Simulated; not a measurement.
# CH4AlNO: single points with varied inputs

How do the results and run time of CH4AlNO respond when the settings are drawn wide?

Method: the settings change from run to run; program: unnamed code, Gaussian basis.

### Step 1. The geometry

The structure was relaxed beforehand with PBE0-D4 in a triple-zeta def2 set.

SMILES `N=[CH][AlH][OH]`, 8 atoms, charge 0, spin multiplicity 1.

Atoms are counted from 1 here; the program's logs count them from 0.

Bond lengths: N1–C2 1.275 Å, N1–H5 1.024 Å, C2–Al3 1.974 Å, C2–H6 1.099 Å, Al3–O4 1.695 Å, Al3–H7 1.584 Å, O4–H8 0.955 Å. Angles: C2–N1–H5 111.0°, N1–C2–Al3 121.7°, N1–C2–H6 114.6°, Al3–C2–H6 123.7°, C2–Al3–O4 109.8°, C2–Al3–H7 128.2°, O4–Al3–H7 122.0°, Al3–O4–H8 125.4°.

### Step 2. wB97/aug-pcseg-2

Options: atoms shaken by 0.08 Å.

Contents of in.yaml:

```yaml
crystal:
  periodic: [false, false, false]
  atoms:
    - {symbol: N, position_ang: [-1.373790, 1.377491, 0.328171]}
    - {symbol: C, position_ang: [0.016015, 1.468162, 0.213301]}
    - {symbol: Al, position_ang: [0.848871, -0.532343, -0.188751]}
    - {symbol: O, position_ang: [-0.307742, -1.624661, -0.091694]}
    - {symbol: H, position_ang: [-1.743904, 0.527519, 0.069423]}
    - {symbol: H, position_ang: [0.548075, 2.171863, 0.183729]}
    - {symbol: H, position_ang: [2.195989, -0.759479, -0.297043]}
    - {symbol: H, position_ang: [-0.312773, -2.752753, -0.342446]}
basis:
  gaussian: {orbitals: aug-pcseg-2}
hamiltonian: {xc: {name: wB97}}
```

Run with:

```sh
> dft run in.yaml --threads 2 --pin off --events-out ev --progress --plain --max-ram 4352MiB
```

Log:

```text
Functional definition: wB97
  name "wB97"
  cite "Chai & Head-Gordon, J. Chem. Phys. 128, 084106 (2008) doi:10.1063/1.2834918"
  cite "Becke, J. Chem. Phys. 107, 8554 (1997) doi:10.1063/1.475007"
  parameter omega = 0.4/bohr
  parameter cx1 = 1.13116
  parameter cx2 = -2.74915
  parameter cx3 = 12.0900
  parameter cx4 = -5.71642
  parameter css1 = -2.55352
  parameter css2 = 11.8926
  parameter css3 = -26.9452
  parameter css4 = 17.0927
  parameter cos1 = 3.99051
  parameter cos2 = -17.0066
  parameter cos3 = 1.07292
  parameter cos4 = 8.88211
  # The coefficients of nought are those of the uniform gas.
  exchange = spin_sum(e_x_unif_sr(omega)*poly(b97_u_x, 1, cx1, cx2, cx3, cx4)) + exact_x_lr(omega)
  correlation = spin_sum(e_c_pw_same_spin*poly(b97_u_same, 1, css1, css2, css3, css4))
      + integral(e_c_pw_opposite_spin*poly(b97_u_opposite, 1, cos1, cos2, cos3, cos4))
1139 factors; their error is unknown
671 factors; integrals over basis functions are off by at most 4.1e-5 eV
mean field evaluation 1: about -11226.1733 eV, gradient 6.5e1 eV
mean field evaluation 2: about -11223.8273 eV, gradient 7.7e1 eV
mean field evaluation 4: about -11234.2163 eV, gradient 2.6e0 eV
mean field evaluation 8: about -11234.2381 eV, gradient 7.7e-2 eV
mean field evaluation 16: about -11234.1935 eV, gradient 2.7e-4 eV
mean field -11234.19347620 eV, -412.8489954405 hartree, gradient 2.4e-5 eV, S^2 0.000000; 0 other end points of the search recorded, 0 dependent functions left out
reference -11234.19345786 eV, -412.8489947665 hartree; 19, 19 occupied and 261, 261 virtual orbitals, 1139 factors
Total energy: -11234.19345786 eV, -412.8489947665 hartree
```

Run time: 12 s. Hardware: 2 threads of Arm Neoverse V2, shared host; peak memory 0.7 GiB.

### Step 3. CAM-B3LYP/def2-SVP

Options: atoms shaken by 0.15 Å, a grid of angular degree 47.

Contents of in.yaml:

```yaml
crystal:
  periodic: [false, false, false]
  atoms:
    - {symbol: N, position_ang: [-1.167946, 1.519639, 0.202692]}
    - {symbol: C, position_ang: [0.247887, 1.407171, 0.059256]}
    - {symbol: Al, position_ang: [0.725992, -0.364449, 0.284066]}
    - {symbol: O, position_ang: [-0.358579, -1.878133, -0.103075]}
    - {symbol: H, position_ang: [-1.423879, 0.557505, 0.260431]}
    - {symbol: H, position_ang: [0.773097, 2.485988, 0.340246]}
    - {symbol: H, position_ang: [2.171766, -0.743690, -0.463178]}
    - {symbol: H, position_ang: [-0.043925, -2.431083, -0.090325]}
basis:
  gaussian: {orbitals: def2-SVP, final_grid: {core_spheres: 20, valence_spheres: 16, degree: 47}}
hamiltonian: {xc: {name: CAM-B3LYP}}
output: {forces: true}
```

The command is unchanged.

Log (excerpt; [...] marks lines left out):

```text
Functional definition: CAM-B3LYP
  name "CAM-B3LYP"
  cite "Yanai, Tew & Handy, Chem. Phys. Lett. 393, 51 (2004) doi:10.1016/j.cplett.2004.06.011"
  cite "Iikura, Tsuneda, Yanai & Hirao, J. Chem. Phys. 115, 3540 (2001) doi:10.1063/1.1383587"
  cite "Becke, Phys. Rev. A 38, 3098 (1988) doi:10.1103/PhysRevA.38.3098"
  cite "Lee, Yang & Parr, Phys. Rev. B 37, 785 (1988) doi:10.1103/PhysRevB.37.785"
  cite "Vosko, Wilk & Nusair, Can. J. Phys. 58, 1200 (1980) doi:10.1139/p80-159"
[...]
  # Exact exchange under (alpha + beta erf(omega r))/r, Becke's under what is left of 1/r.
[...]
783 factors; integrals over basis functions are off by at most 1.1e-3 eV
236 factors; integrals over basis functions are off by at most 1.2e-5 eV
[...]
mean field -11219.59447919 eV, -412.3124921959 hartree, gradient 5.8e-5 eV, S^2 0.000000; 0 other end points of the search recorded, 0 dependent functions left out
[...]
reference -11219.59459176 eV, -412.3124963328 hartree; 19, 19 occupied and 61, 61 virtual orbitals, 783 factors
Total energy: -11219.59459176 eV, -412.3124963328 hartree
Atom 0 at    -1.167946     1.519639     0.202692 Å, force     6.454337     0.648288    -0.594912 eV/Å
Atom 1 at     0.247887     1.407171     0.059256 Å, force    -5.805605     4.869838     3.138375 eV/Å
Atom 2 at     0.725992    -0.364449     0.284066 Å, force     0.755575    -4.683266    -3.172556 eV/Å
Atom 3 at    -0.358579    -1.878133    -0.103075 Å, force   -29.793770    58.141291     0.218886 eV/Å
Atom 4 at    -1.423879     0.557505     0.260431 Å, force    -1.391209    -1.310614    -0.402304 eV/Å
Atom 5 at     0.773097     2.485988     0.340246 Å, force    -0.989262    -2.721730    -1.464198 eV/Å
Atom 6 at     2.171766    -0.743690    -0.463178 Å, force    -0.441821     0.071420     1.130329 eV/Å
Atom 7 at    -0.043925    -2.431083    -0.090325 Å, force    31.211755   -55.015227     1.146381 eV/Å
Dipole moment:     0.340348    -0.074844     0.494748 e Å
```

Run time: 2.2 s. Hardware: 2 threads of Arm Neoverse V2, shared host.

Largest force 65.331 eV/Å, dipole 2.91 D.

### Step 4. revPBE/def2-TZVPD

Options: charge -1, multiplicity 2, restricted open-shell orbitals, atoms shaken by 0.08 Å, D4 dispersion.

Contents of in.yaml:

```yaml
crystal:
  periodic: [false, false, false]
  atoms:
    - {symbol: N, position_ang: [-1.269087, 1.434075, 0.267511]}
    - {symbol: C, position_ang: [0.137774, 1.403864, 0.197734]}
    - {symbol: Al, position_ang: [0.717108, -0.525574, 0.028186]}
    - {symbol: O, position_ang: [-0.549015, -1.640947, -0.098946]}
    - {symbol: H, position_ang: [-1.540851, 0.394876, 0.151288]}
    - {symbol: H, position_ang: [0.735746, 2.301742, 0.111046]}
    - {symbol: H, position_ang: [2.369530, -0.937439, -0.372779]}
    - {symbol: H, position_ang: [-0.287474, -2.633622, -0.236503]}
basis:
  gaussian: {orbitals: def2-TZVPD}
total_charge: -1
magnetization: {spin_polarized: false, initial_magnetization: 1}
hamiltonian: {xc: {name: revPBE}, dispersion: d4}
output: {forces: true}
```

The command is unchanged.

Log (excerpt; [...] marks lines left out):

```text
Functional definition: revPBE
  name "revPBE"
  cite "Zhang & Yang, Phys. Rev. Lett. 80, 890 (1998) doi:10.1103/PhysRevLett.80.890"
  cite "Perdew, Burke & Ernzerhof, Phys. Rev. Lett. 77, 3865 (1996) doi:10.1103/PhysRevLett.77.3865"
[...]
1005 factors; their error is unknown
[...]
mean field -11235.52740740 eV, -412.8980165079 hartree, gradient 2.6e-5 eV, S^2 0.750000; 6 other end points of the search recorded, 0 dependent functions left out
[...]
reference -11235.52748403 eV, -412.8980193241 hartree; 20, 19 occupied and 173, 174 virtual orbitals, 1005 factors
Total energy: -11236.00573826 eV, -412.9155948427 hartree
Atom 0 at    -1.269087     1.434075     0.267511 Å, force     2.306980    -0.635154    -0.434319 eV/Å
Atom 1 at     0.137774     1.403864     0.197734 Å, force    -2.764037    -2.860706    -0.584542 eV/Å
Atom 2 at     0.717108    -0.525574     0.028186 Å, force     2.816984     2.295063     0.633521 eV/Å
Atom 3 at    -0.549015    -1.640947    -0.098946 Å, force    -0.731092    -3.746133    -0.690844 eV/Å
Atom 4 at    -1.540851     0.394876     0.151288 Å, force    -0.010244     1.605010     0.406986 eV/Å
Atom 5 at     0.735746     2.301742     0.111046 Å, force    -0.073158     0.802617     0.358908 eV/Å
Atom 6 at     2.369530    -0.937439    -0.372779 Å, force    -0.920658    -0.007015    -0.055843 eV/Å
Atom 7 at    -0.287474    -2.633622    -0.236503 Å, force    -0.624774     2.546317     0.366131 eV/Å
Dipole moment:    -0.151895    -0.478113    -0.305573 e Å
```

Run time: 10 s. Hardware: 2 threads of Arm Neoverse V2, shared host.

Largest force 4.021 eV/Å.

### Step 5. CAM-B3LYP/pcseg-2

This run has charge +1, multiplicity 2, D4 dispersion.

Contents of in.yaml:

```yaml
crystal:
  periodic: [false, false, false]
  atoms:
    - {symbol: N, position_ang: [-1.246490, 1.457523, 0.273193]}
    - {symbol: C, position_ang: [0.012610, 1.299125, 0.145440]}
    - {symbol: Al, position_ang: [0.809709, -0.484812, -0.132332]}
    - {symbol: O, position_ang: [-0.411028, -1.660792, -0.162199]}
    - {symbol: H, position_ang: [-1.736978, 0.560976, 0.211357]}
    - {symbol: H, position_ang: [0.599070, 2.226541, 0.202732]}
    - {symbol: H, position_ang: [2.338473, -0.857922, -0.310210]}
    - {symbol: H, position_ang: [-0.273168, -2.597736, -0.283881]}
basis:
  gaussian: {orbitals: pcseg-2}
total_charge: 1
magnetization: {spin_polarized: true, initial_magnetization: 1}
hamiltonian: {xc: {name: CAM-B3LYP}, dispersion: d4}
output: {forces: true}
```

Launched as before.

Log (excerpt; [...] marks lines left out):

```text
Functional definition: CAM-B3LYP
  name "CAM-B3LYP"
  cite "Yanai, Tew & Handy, Chem. Phys. Lett. 393, 51 (2004) doi:10.1016/j.cplett.2004.06.011"
  cite "Iikura, Tsuneda, Yanai & Hirao, J. Chem. Phys. 115, 3540 (2001) doi:10.1063/1.1383587"
  cite "Becke, Phys. Rev. A 38, 3098 (1988) doi:10.1103/PhysRevA.38.3098"
  cite "Lee, Yang & Parr, Phys. Rev. B 37, 785 (1988) doi:10.1103/PhysRevB.37.785"
  cite "Vosko, Wilk & Nusair, Can. J. Phys. 58, 1200 (1980) doi:10.1139/p80-159"
[...]
  # Exact exchange under (alpha + beta erf(omega r))/r, Becke's under what is left of 1/r.
[...]
937 factors; their error is unknown
245 factors; integrals over basis functions are off by at most 9.0e-5 eV
[...]
mean field -11228.01889171 eV, -412.6220836458 hartree, gradient 4.6e-5 eV, S^2 0.759504; 0 other end points of the search recorded, 0 dependent functions left out
[...]
reference -11228.01901523 eV, -412.6220881852 hartree; 19, 18 occupied and 161, 162 virtual orbitals, 937 factors
Total energy: -11228.11215986 eV, -412.6255111872 hartree
Atom 0 at    -1.246490     1.457523     0.273193 Å, force     4.695371    -2.739481    -0.726903 eV/Å
Atom 1 at     0.012610     1.299125     0.145440 Å, force    -3.983861     3.563933     0.761367 eV/Å
Atom 2 at     0.809709    -0.484812    -0.132332 Å, force     0.486490    -2.775570    -0.366153 eV/Å
Atom 3 at    -0.411028    -1.660792    -0.162199 Å, force     0.495637     1.421301     0.121779 eV/Å
Atom 4 at    -1.736978     0.560976     0.211357 Å, force    -1.773584     0.307734     0.190097 eV/Å
Atom 5 at     0.599070     2.226541     0.202732 Å, force     0.542351    -0.147244    -0.064074 eV/Å
Atom 6 at     2.338473    -0.857922    -0.310210 Å, force    -0.323706     0.595512     0.097943 eV/Å
Atom 7 at    -0.273168    -2.597736    -0.283881 Å, force    -0.138698    -0.226186    -0.014055 eV/Å
Dipole moment:     0.222058     0.450432     0.032913 e Å
```

Run time: 5.5 s. Hardware: 2 threads of Arm Neoverse V2, shared host; peak memory 0.47 GiB.

Largest force 5.484 eV/Å, ⟨S²⟩ 0.760.

(Part 1 of 2 ends here.)
